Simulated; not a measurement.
# Ga2O3: Cl on a O site, part 2 of 4

What does Cl on a O site do to the electrons of Ga2O3? The defect is relaxed in a supercell and its densities are compared with the perfect crystal's.

DFT PBE, scalar-relativistic, plane waves, PAW. The steps go on from the part before.

### 3 Relaxing the defect cell


File input.yaml:

```yaml
crystal:
  lattice:
    - [-4.997398, -2.885249, 4.48355]
    - [4.997398, -2.885249, 4.48355]
    - [0.0, 5.770499, 4.48355]
  atoms:
    - { symbol: Ga, position: [0.8522525607, 0.3648524481, 0.3556186792], spin: 0.5 }
    - { symbol: Ga, position: [0.355586, 0.855586, 0.355586] }
    - { symbol: Ga, position: [0.355586, 0.355586, 0.855586] }
    - { symbol: Ga, position: [0.855586, 0.855586, 0.855586] }
    - { symbol: Ga, position: [0.6464460613, 0.1423688395, 0.1382604928], spin: 0.5 }
    - { symbol: Ga, position: [0.144414, 0.644414, 0.144414] }
    - { symbol: Ga, position: [0.144414, 0.144414, 0.644414] }
    - { symbol: Ga, position: [0.644414, 0.644414, 0.644414] }
    - { symbol: Ga, position: [0.144414, 0.144414, 0.144414] }
    - { symbol: Ga, position: [0.6473389576, 0.6447288385, 0.1405880818], spin: 0.5 }
    - { symbol: Ga, position: [0.644414, 0.144414, 0.644414] }
    - { symbol: Ga, position: [0.144414, 0.644414, 0.644414] }
    - { symbol: Ga, position: [0.355586, 0.355586, 0.355586] }
    - { symbol: Ga, position: [0.855586, 0.855586, 0.355586] }
    - { symbol: Ga, position: [0.8554760128, 0.3603947788, 0.8511978543], spin: 0.5 }
    - { symbol: Ga, position: [0.355586, 0.855586, 0.855586] }
    - { symbol: Cl, position: [0.7477059081, 0.4053081013, 0.0906421322], spin: 0.5 }
    - { symbol: O, position: [0.25, 0.901584, 0.098416] }
    - { symbol: O, position: [0.25, 0.401584, 0.598416] }
    - { symbol: O, position: [0.75, 0.901584, 0.598416] }
    - { symbol: O, position: [0.9084760487, 0.0965042198, 0.2508866655] }
    - { symbol: O, position: [0.3966411761, 0.594764381, 0.253377355] }
    - { symbol: O, position: [0.401584, 0.098416, 0.75] }
    - { symbol: O, position: [0.8962590448, 0.5908540154, 0.7443948302] }
    - { symbol: O, position: [0.5950614332, 0.2475081235, 0.4018830752] }
    - { symbol: O, position: [0.098416, 0.75, 0.401584] }
    - { symbol: O, position: [0.0941187251, 0.2543430122, 0.9090000754] }
    - { symbol: O, position: [0.6056268868, 0.749325721, 0.9031075713] }
    - { symbol: O, position: [0.25, 0.098416, 0.401584] }
    - { symbol: O, position: [0.7538465191, 0.5942542417, 0.3966543557] }
    - { symbol: O, position: [0.745378817, 0.0963176238, 0.9030620375] }
    - { symbol: O, position: [0.25, 0.598416, 0.901584] }
    - { symbol: O, position: [0.4027723536, 0.2527642107, 0.0879720421] }
    - { symbol: O, position: [0.9059418037, 0.7572561697, 0.0974272441] }
    - { symbol: O, position: [0.901584, 0.25, 0.598416] }
    - { symbol: O, position: [0.401584, 0.75, 0.598416] }
    - { symbol: O, position: [0.0986363694, 0.4051331079, 0.2505620744] }
    - { symbol: O, position: [0.598416, 0.901584, 0.25] }
    - { symbol: O, position: [0.6002215227, 0.4005345856, 0.7416537653] }
    - { symbol: O, position: [0.098416, 0.901584, 0.75] }
magnetization:
  spin_polarized: true
basis:
  ecutwfc: 420
  fft_grid_basis: typed
kpoints:
  mp_grid: { grid: [3, 3, 3] }
hamiltonian:
  xc: pbe
  pseudopotentials: { kind: paw }
scf:
  occupations: { method: gaussian, width: 0.05 }
output:
  forces: true
  stress: false
  eigenvalues: false
  bader: false
  write_density: false
  volumetric_format: npy
  populations: true
relax:
  adjacent_minimum: "off"
  max_steps: 25
  f_tol: 0.05
```

The run is started by

```bash
$ dft run input.yaml --threads 4 --pin off --max-ram 10240MiB --backend cpu --events-out ev --progress --plain --runs-dir out
```

The program printed:

```text
settings of this run that can trade accuracy for cost: output.eigenvalues: false. Do not mix this run's numbers with those of runs without the same settings; the input reference describes each key
Warning: RAYON_NUM_THREADS=4 ignored (pool sized by the plan → 4); use --threads N
Engine: dft, x86_64-unknown-linux-gnu
Pseudopotentials: kind: paw
Pseudopotential: Ga, paw, valence charge 13, recommended cutoff 420 eV (normal), Ga.paw
Pseudopotential: Cl, paw, valence charge 7, recommended cutoff 420 eV (normal), Cl.paw
Pseudopotential: O, paw, valence charge 6, recommended cutoff 420 eV (normal), O.paw
Functional definition: PBE
  parameter kappa = 0.804
  parameter beta = 0.06672455060314922
  exchange = pbe_x(kappa = kappa, mu = beta*pi^2/3)
  correlation = pbe_c(beta = beta)
Crystal: 40 atoms, lattice volume = 387.883 Å³
Basis set: ecut = 420 eV, 7599 PW (Γ), exchange–correlation on 100×100×100 points (8 copies of the dense FFT grid, shifted against one another)
Bands: 218, of which v1, the nominal top of the filled ones, is band 177 counted from 1 (176 counted from 0)
Symmetry: 1 space group operations
Space group: P1 (ITA 1), of the structure as read, at distance tolerance 7.3e-5 Å
Magnetic group: BNS 1.1 (UNI 1), of the structure as read, at distance tolerance 7.3e-5 Å
k-points: 14 of 27 (time reversal used)
Non-local potential: Ga, projectors of the file, l = 0: 2, l = 1: 2, l = 2: 3, l = 3: 1
Non-local potential: Cl, projectors of the file, l = 0: 2, l = 1: 2, l = 2: 2
Non-local potential: O, projectors of the file, l = 0: 2, l = 1: 2, l = 2: 1
PAW form: soft (Blöchl's): semilocal exchange-correlation on the pseudo side does not see the compensation charge
PAW one-centre angular grid: Ga, 590 points (default); XC on 64 Gauss nodes
PAW one-centre angular grid: Cl, 110 points (default); XC on 64 Gauss nodes
PAW one-centre angular grid: O, 110 points (default); XC on 64 Gauss nodes
Initial density: superposition of atomic densities (chi_scale 0.1, normalization cell, long waves kept (reshape's long-wave potential 0.07 eV rms))
Starting moments: Σ|m| = 2.5 μB on 5 of 40 sites
Initial wavefunctions: pseudopotential atomic-orbital guess
Functional: x = pbe(κ = 0.804, μ = 0.2195149727645171), c = pbe(β = 0.06672455060314922)
SCF iter   1: F=—  HF=-74671.704633 eV  |F-HF|=—  |Δ(HF+E_count)|=         —  Δρ=6.93e-2 (↑5.25e-2 ↓6.93e-2)  dr2=2.53e1  dr2_m=2.20e0  M=0.031 μB ∫|m|=0.159 μB  β_m=0.30  ethr=3.10e-3  ⟨swp⟩=5.1  Hψ=20922  notcnv=0  defer=419
preconditioner: auto → Resta (q_TF=auto, 2.686 Å⁻¹)  ε∞=4.4  [insulator: Δε(μ)=0.105 eV  Ē_g=19.210 eV  σ=0.050 eV  W_gap=0.79  n_scr=134 (ndim 8)  ℏωp=35.4 eV  f_vac=0.000  D(μ)=2.08/eV (n_scr^D=6)  ε∞_Penn≈4.4]
spin=Collinear: Resta preconditioning applied to the charge; magnetization (m = ρ↑ − ρ↓) channel mixes plain (no charge-response kernel on spin).
SCF iter   2: F=—  HF=-74666.425779 eV  |F-HF|=—  |Δ(HF+E_count)|=    5.28e0  Δρ=4.56e-2 (↑3.41e-2 ↓4.56e-2)  dr2=1.02e1  dr2_m=1.08e0  M=0.025 μB ∫|m|=0.127 μB  β_m=0.30  ethr=3.10e-3  ⟨swp⟩=3.0  Hψ=11922  notcnv=0  defer=992
SCF iter   3: F=—  HF=-74663.195753 eV  |F-HF|=—  |Δ(HF+E_count)|=    3.23e0  Δρ=1.78e-2 (↑1.49e-2 ↓1.78e-2)  dr2=9.01e-1  dr2_m=5.37e-1  M=0.023 μB ∫|m|=0.110 μB  β_m=0.30  ethr=2.90e-3  ⟨swp⟩=3.4  Hψ=10249  notcnv=0  defer=992
SCF iter   4: F=—  HF=-74662.865170 eV  |F-HF|=—  |Δ(HF+E_count)|=   3.31e-1  Δρ=9.70e-3 (↑9.70e-3 ↓8.43e-3)  dr2=6.75e-2  dr2_m=2.67e-1  M=0.024 μB ∫|m|=0.083 μB  β_m=0.30  ethr=2.55e-4  ⟨swp⟩=2.5  Hψ=11451  notcnv=0  defer=1012
SCF iter   5: F=—  HF=-74662.911460 eV  |F-HF|=—  |Δ(HF+E_count)|=   4.63e-2  Δρ=7.20e-3 (↑7.20e-3 ↓5.82e-3)  dr2=4.08e-2  dr2_m=1.32e-1  M=0.016 μB ∫|m|=0.062 μB  β_m=0.30  ethr=1.91e-5  ⟨swp⟩=2.4  Hψ=10047  notcnv=0  defer=1010
SCF iter   6: F=—  HF=-74662.949221 eV  |F-HF|=—  |Δ(HF+E_count)|=   3.78e-2  Δρ=4.40e-3 (↑4.40e-3 ↓4.32e-3)  dr2=6.70e-3  dr2_m=6.56e-2  M=0.010 μB ∫|m|=0.047 μB  β_m=0.30  ethr=1.15e-5  ⟨swp⟩=2.0  Hψ=10255  notcnv=0  defer=1010
SCF iter   7: F=—  HF=-74662.950739 eV  |F-HF|=—  |Δ(HF+E_count)|=   1.52e-3  Δρ=3.06e-3 (↑3.02e-3 ↓3.06e-3)  dr2=6.24e-4  dr2_m=3.26e-2  M=0.008 μB ∫|m|=0.036 μB  β_m=0.30  ethr=1.90e-6  ⟨swp⟩=2.0  Hψ=10594  notcnv=0  defer=1010
Mixer restart at iter 7: flushing history
spin-set hold released at iteration 7 (site moments contracting): the magnetisation degrees of freedom join the quasi-Newton model from the next iteration; the mixer history was flushed
SCF iter   8: F=—  HF=-74662.953407 eV  |F-HF|=—  |Δ(HF+E_count)|=   2.67e-3  Δρ=2.16e-3 (↑2.13e-3 ↓2.16e-3)  dr2=3.43e-4  dr2_m=1.62e-2  M=0.006 μB ∫|m|=0.028 μB  β_m=0.65  ethr=1.77e-7  ⟨swp⟩=2.0  Hψ=9046  notcnv=0  defer=1010
SCF iter   9: F=—  HF=-74662.956501 eV  |F-HF|=—  |Δ(HF+E_count)|=   3.09e-3  Δρ=1.03e-4 (↑1.03e-4 ↓9.32e-5)  dr2=6.79e-5  dr2_m=6.65e-6  M=0.000 μB ∫|m|=0.004 μB  β_m=0.60  ethr=9.72e-8  ⟨swp⟩=2.2  Hψ=10123  notcnv=0  defer=1010
SCF iter  10: F=—  HF=-74662.956483 eV  |F-HF|=—  |Δ(HF+E_count)|=   1.74e-5  Δρ=4.22e-5 (↑4.22e-5 ↓3.41e-5)  dr2=1.18e-5  dr2_m=2.83e-6  M=0.000 μB ∫|m|=0.003 μB  β_m=0.72  ethr=1.77e-8  ⟨swp⟩=4.0  Hψ=18332  notcnv=0
SCF iter  11: F=—  HF=-74662.956492 eV  |F-HF|=—  |Δ(HF+E_count)|=   8.41e-6  Δρ=2.22e-5 (↑1.77e-5 ↓2.22e-5)  dr2=4.59e-6  dr2_m=5.08e-7  M=0.000 μB ∫|m|=0.001 μB  β_m=0.86  ethr=3.33e-9  ⟨swp⟩=3.0  Hψ=15170  notcnv=0
SCF iter  12: F=-74662.956495 eV  HF=-74662.956495 eV  |F-HF|=3.06e-7  |Δ(HF+E_count)|=   3.69e-6  Δρ=1.11e-5 (↑1.11e-5 ↓8.06e-6)  dr2=1.28e-6  dr2_m=2.15e-8  M=0.000 μB ∫|m|=0.000 μB  ethr=1.30e-9  ⟨swp⟩=2.7  Hψ=11557  notcnv=0
WARN: the starting moments were not kept: the SCF closed with an absolute magnetisation of 3.1e-4 μB, where they sum to 2.5 μB in size (5 sites). That is at most 0.1 of that sum. Measured as dr2_m measures the in/out step, that magnetisation stands 3.8e-9 eV from none, at or under the dr2_threshold of 6.3e-5 eV: it is no larger than a step whose dr2_m would equal this threshold. The system may hold no moment; this SCF shows only that its start led to no more than that. To try another start: raise the starting moments (crystal.atoms[].spin, magnetization.per_species, magnetization.initial_magnetization, or on a non-collinear deck that types none of these the spinor_matrix: blocks that start its atoms; where the total moment is fixed, keep their sum and leave initial_magnetization as it is; typed ones take the place of any that the run laid by itself, positive ones on a crystal's lanthanoids without a Hubbard term where scf.initial_density.shell_occupations: [] is typed) or, if the notice of its spin-set hold's release reads "site moments contracting" or "site moments show no strong build", lengthen the hold (scf.mixing.spin_hold: { on: { confirm: 4 } }). Each may lead to a state that holds a moment. A second SCF, from the converged charge density, with the starting moments and any scf.initial_density.shell_occupations laid on it anew, would have followed, and was not run: the deck does not ask for one (magnetization.retry_lost_moments is false, the default). To let it run, set magnetization.retry_lost_moments: true and run the deck again, where that key's refused combinations let it; where memory then withholds it, that run's warning says so.
SCF 1 converged in 12 iterations: F = -74662.956495 eV  dr2 = 1.28e-6
relax step   1: F+E_penalty+E_count = -74662.95649491 eV  Δ(F+E_penalty+E_count) = +0.000e0 eV  max|allowed force component| = 9.254e0 eV/Å  Δτ_max = 0.0000 Å  (12 SCF iters, dr2 threshold 6.25e-5 eV, accepted)
[... 14 lines left out ...]
relax step   2: F+E_penalty+E_count = -74666.39372001 eV  Δ(F+E_penalty+E_count) = -3.437e0 eV  max|allowed force component| = 2.568e0 eV/Å  Δτ_max = 0.1963 Å  (6 SCF iters, dr2 threshold 1.00e-4 eV, accepted)
[... 23 lines left out ...]
relax step   4: F+E_penalty+E_count = -74667.09013741 eV  Δ(F+E_penalty+E_count) = -6.455e-3 eV  max|allowed force component| = 2.792e-2 eV/Å  Δτ_max = 0.0205 Å  (8 SCF iters, accepted)
SCF converged after 8 iterations
Magnetization: -0.0000 μB (176.5000 up, 176.5000 down)
Absolute magnetization: 0.0000 μB (∫|ρ↑−ρ↓|, with the PAW one-centre terms)
Spin contamination: 0.0000 ħ² per cell (⟨S²⟩ above its minimum at these occupations)
Per-site moments (μB) at R_I (Å): [(-4.43392936797925e-9, 0.7622588038471172), (6.962298650088185e-10, 0.780763911187738), (1.6618822469298748e-9, 0.7941908036903531), (2.474953854094582e-10, 0.7901277469921818), (-2.9035405874702307e-9, 0.7623198482959954), (1.3473995011705906e-9, 0.7941643060761373), (4.0524630756507917e-10, 0.7807426302352803), (-7.53968305310861e-10, 0.7901416756536059), (-4.331375890147487e-10, 0.7916002080873606), (1.015164758003762e-9, 0.7718729346387261), (-4.6105050401294885e-10, 0.7777040228810519), (-1.0960711061880902e-9, 0.7882895881654095), (-6.266527654048612e-10, 0.7915204302426303), (-7.278171552104775e-10, 0.7777171620988191), (2.8155558407074795e-9, 0.7718738445087536), (-5.578382534787313e-10, 0.7883340884140715), (-1.011026948227377e-8, 0.9045363990865567), (3.685557482644686e-11, 0.7942663406807915), (-2.1543399946107262e-9, 0.794154763688301), (6.881172138653977e-10, 0.7871249037579473), (2.655484090756097e-8, 0.7919241561847041), (1.250421141179414e-9, 0.784786299843687), (-9.792205878171458e-10, 0.7777040228810519), (1.9731907116886763e-8, 0.7864994847237973), (3.3427631065889454e-8, 0.7919737150134075), (-3.9265101580638525e-9, 0.7777171620988191), (2.345206279159152e-9, 0.7847668949656943), (1.1568400653980594e-8, 0.7864012520701267), (3.756191032851971e-9, 0.7807426302352803), (3.4498514340121415e-9, 0.7932583087245177), (-1.8686741520462658e-8, 0.7933688224521218), (-1.6390413185364237e-9, 0.7941643060761373), (-1.6014415269803952e-8, 0.7918978752462984), (-5.283164264277298e-9, 0.7958492627380661), (-7.62731175230023e-9, 0.7622588038471172), (-1.5193243330950726e-9, 0.7901416756536059), (-1.6909615508899516e-8, 0.7919061757178296), (-1.3640090402526146e-8, 0.7623198482959954), (-1.4641202583892845e-8, 0.7958660871789424), (3.173450314464889e-10, 0.7901277469921818)]
Free energy (F): -74667.090137 eV
Harris-Foulkes:  -74667.090137 eV  (|F-HF|=7.86e-10)
Internal energy: -74667.087663 eV  (E = F + TS)
E sigma→0 (E₀):  -74667.088900 eV
Entropy (-TS):   -0.002474 eV (-0.062 meV/atom)
Fermi energy:    14.069468 eV
--- Per-component energies (eV) ---
  E_band       = 154.619709
  E_kinetic    = 6110.096488
  E_local      = -33978.776136  (includes V_loc(G=0)·N_el)
  E_nonlocal   = 8069.621023
  E_hartree    = 15413.879980
  E_xc         = -2900.908508
  E_vxc        = -3213.155004  (∫ρ·V_xc dr)
  E_paw        = -36274.177118  (= ΣΔE_a)
  E_vpaw       = -7660.980885  (= ΣTr[D̂ρ^β])
  E_aug_tail   = 0.055224  (compensation charges beyond the density's cutoff)
  E_ewald      = -31106.878617
  E_smearing   = -0.002474  (= −TS)
  E_closure    = 0.000000  (closes the sum)
  Σ components = -74667.090137   (vs F -74667.090137, Δ=0.00e0)
--- Forces (eV/Å), atoms counted from 1 ---
  atom   1  Ga     0.01182657    -0.00194241    -0.00749401
  atom   2  Ga     0.00906213    -0.00282577    -0.00036682
  atom   3  Ga     0.01250647     0.01683159    -0.01509401
  atom   4  Ga    -0.00727826    -0.00075401    -0.00536542
  atom   5  Ga    -0.00603830    -0.00282067     0.01135515
  atom   6  Ga    -0.01769350    -0.00061687     0.01384916
  atom   7  Ga     0.00184909    -0.00146598    -0.00248896
  atom   8  Ga     0.00271542     0.00593656     0.00868326
  atom   9  Ga     0.00626575     0.01046380    -0.00255728
  atom  10  Ga     0.02791926    -0.00830487     0.00197317
  atom  11  Ga    -0.00351729     0.00599564    -0.00025825
  atom  12  Ga    -0.00420686     0.00032183     0.01378926
  atom  13  Ga    -0.01039346     0.00600378    -0.00337089
  atom  14  Ga    -0.00537503     0.00997806     0.00131730
  atom  15  Ga    -0.00758437    -0.02702033     0.00628869
  atom  16  Ga     0.00234714     0.00981214    -0.01018569
  atom  17  Cl    -0.00001029    -0.02299131    -0.00449447
  atom  18  O     -0.00395379    -0.00617587    -0.00960076
  atom  19  O      0.00735715    -0.00398924     0.01134031
  atom  20  O      0.00383723    -0.00117377     0.00033039
  atom  21  O     -0.01232325    -0.00218809    -0.01382124
  atom  22  O      0.00053204    -0.00543591    -0.00075417
  atom  23  O      0.00357108     0.00883207     0.00902893
  atom  24  O      0.00103524    -0.00716029    -0.00019311
  atom  25  O      0.00343763     0.01506386     0.00785597
  atom  26  O     -0.00965178    -0.00056043    -0.00935744
  atom  27  O     -0.00060744    -0.00706415     0.00063181
  atom  28  O      0.00393360    -0.00257876     0.00222494
  atom  29  O      0.00259738    -0.00503105     0.00089894
  atom  30  O     -0.01043313     0.00457394    -0.00261293
  atom  31  O      0.00573786     0.01497827     0.00082268
  atom  32  O     -0.00347297     0.00580874    -0.00152616
  atom  33  O     -0.00431254    -0.01463433     0.00482596
  atom  34  O     -0.01205778    -0.00162950     0.01089897
  atom  35  O      0.01674923     0.01206643     0.00786456
  atom  36  O     -0.00495647     0.00110414     0.00124357
  atom  37  O      0.01330798    -0.00425371    -0.00005003
  atom  38  O     -0.01958847    -0.00884650    -0.00902957
  atom  39  O      0.00944516     0.00777919    -0.01385537
  atom  40  O     -0.00258333     0.00392721    -0.00274377
  max |Σ_I F_I| component: 1.34e-5 eV/Å
--- Relaxed structure (4 steps of the walk, 4 accepted, 0 SCFs on fresh bases) ---
  F+E_penalty+E_count = -74667.09013741 eV   max|allowed force component| = 2.792e-2 eV/Å
  atoms:
    - { symbol: Ga, position: [0.8637872808922431, 0.3577686440837522, 0.37266818282034836] }
    - { symbol: Ga, position: [0.34083403595270306, 0.8559769146745704, 0.3644202096977991] }
    - { symbol: Ga, position: [0.3601759230907874, 0.35615041824909877, 0.8536935605770183] }
    - { symbol: Ga, position: [0.8571903276603599, 0.8571079717118752, 0.8540734743676653] }
    - { symbol: Ga, position: [0.6363472553621426, 0.12667711685473657, 0.14143014339834747] }
    - { symbol: Ga, position: [0.13993954220843163, 0.6456461962967772, 0.14317486837555457] }
    - { symbol: Ga, position: [0.15931345071146769, 0.13498779406167644, 0.6433156290753749] }
    - { symbol: Ga, position: [0.6429225118060646, 0.6451853917973871, 0.6421331223666986] }
    - { symbol: Ga, position: [0.142263727330397, 0.14554803783077203, 0.14086482012409343] }
    - { symbol: Ga, position: [0.6273048143503295, 0.6874016022621346, 0.15705576044382846] }
    - { symbol: Ga, position: [0.6352965408054589, 0.13668506184845625, 0.636908558675384] }
    - { symbol: Ga, position: [0.1466952764143422, 0.640383819658646, 0.6476030837931137] }
    - { symbol: Ga, position: [0.3579464731366693, 0.35853763602423966, 0.35376885708104455] }
    - { symbol: Ga, position: [0.8648410008729551, 0.8624046344931031, 0.3625557602422482] }
    - { symbol: Ga, position: [0.872684531403553, 0.3421868141187141, 0.812060790880585] }
    - { symbol: Ga, position: [0.3533399169139682, 0.8517473390618793, 0.8588295736377682] }
    - { symbol: Cl, position: [0.7499218370364877, 0.4192289734468239, 0.0802486235568361] }
    - { symbol: O, position: [0.24875767510585572, 0.9019109563441234, 0.10039282156521828] }
    - { symbol: O, position: [0.2513443115881903, 0.39888687585070093, 0.5974342720495001] }
    - { symbol: O, position: [0.7500872380065352, 0.8986860858604353, 0.6005871919857533] }
    - { symbol: O, position: [0.8983711872628072, 0.10254134923558067, 0.24738584030423078] }
    - { symbol: O, position: [0.3973659401080736, 0.6026354719031464, 0.2523518470490751] }
    - { symbol: O, position: [0.4018852442812172, 0.09407861990721827, 0.7511884629881683] }
    - { symbol: O, position: [0.9028418722783952, 0.5949007182639505, 0.7422706134815125] }
    - { symbol: O, position: [0.6017866204443232, 0.25208206914768133, 0.3968442559941729] }
    - { symbol: O, position: [0.09823223038336609, 0.748135783653042, 0.4052968532173036] }
    - { symbol: O, position: [0.10267644834601597, 0.24703913063117827, 0.8967977613442477] }
    - { symbol: O, position: [0.5972258599698383, 0.7571643615745407, 0.9043570787127686] }
    - { symbol: O, position: [0.25008681728500115, 0.10066013028281279, 0.3986634169414174] }
    - { symbol: O, position: [0.7514616917375924, 0.6012214635537088, 0.4009491605846732] }
    - { symbol: O, position: [0.7487628586991678, 0.09836334247700329, 0.8980903902510673] }
    - { symbol: O, position: [0.250071802903438, 0.5956652065709546, 0.903679599674882] }
    - { symbol: O, position: [0.40178283288658656, 0.24936439851588504, 0.09654836751241211] }
    - { symbol: O, position: [0.8983023485354298, 0.7616831988891052, 0.1013655756040876] }
    - { symbol: O, position: [0.9116750939196205, 0.22629567376120113, 0.5906999591672341] }
    - { symbol: O, position: [0.40018779208531047, 0.7486556572023549, 0.6020275264343377] }
    - { symbol: O, position: [0.0983094006866577, 0.4027813807649482, 0.2499465255282016] }
    - { symbol: O, position: [0.5884507193336646, 0.908708199368385, 0.2730606898836436] }
    - { symbol: O, position: [0.6018265342166106, 0.39794102652080127, 0.7377391204599677] }
    - { symbol: O, position: [0.09990323468794404, 0.8973549517466015, 0.7506379821524178] }
--- Löwdin populations: 40 sites ---
  site symbol       q [e]    m [muB]
     0     Ga     12.0564    -0.0000
     1     Ga     11.9970     0.0000
     2     Ga     12.0040     0.0000
     3     Ga     12.0031     0.0000
     4     Ga     12.0565    -0.0000
     5     Ga     12.0040     0.0000
     6     Ga     11.9970     0.0000
     7     Ga     12.0032    -0.0000
     8     Ga     12.0053    -0.0000
     9     Ga     12.0815     0.0000
    10     Ga     11.9955    -0.0000
    11     Ga     12.0015    -0.0000
    12     Ga     12.0053    -0.0000
    13     Ga     11.9955    -0.0000
    14     Ga     12.0813     0.0000
    15     Ga     12.0016    -0.0000
    16     Cl      6.8471     0.0000
    17      O      6.6454     0.0000
    18      O      6.6453    -0.0000
    19      O      6.6296     0.0000
    20      O      6.6444     0.0000
    21      O      6.6457     0.0000
    22      O      6.6359    -0.0000
    23      O      6.6541     0.0000
    24      O      6.6444     0.0000
    25      O      6.6359    -0.0000
    26      O      6.6458     0.0000
    27      O      6.6541     0.0000
    28      O      6.6465     0.0000
    29      O      6.6437     0.0000
    30      O      6.6435    -0.0000
    31      O      6.6375    -0.0000
    32      O      6.6409    -0.0000
    33      O      6.6512    -0.0000
    34      O      6.6318    -0.0000
    35      O      6.6422    -0.0000
    36      O      6.6409    -0.0000
    37      O      6.6317    -0.0000
    38      O      6.6512    -0.0000
    39      O      6.6422     0.0000
  spilling = 0.003060 (of n_electrons = 353.000000)
settings of this run that can trade accuracy for cost: output.eigenvalues: false. Do not mix this run's numbers with those of runs without the same settings; the input reference describes each key
```

It took 6.2 min on 4 threads of Intel Xeon Platinum 8259CL at 2.50GHz (Skylake/Cascade Lake), shared host; peak memory 2.9 GiB.

```csv
step,energy from step 1 (eV),largest force component (eV/Å)
1,0.000,9.254
2,-3.437,2.568
3,-4.127,0.195
4,-4.134,0.028
```

[end of part 2 of 4]
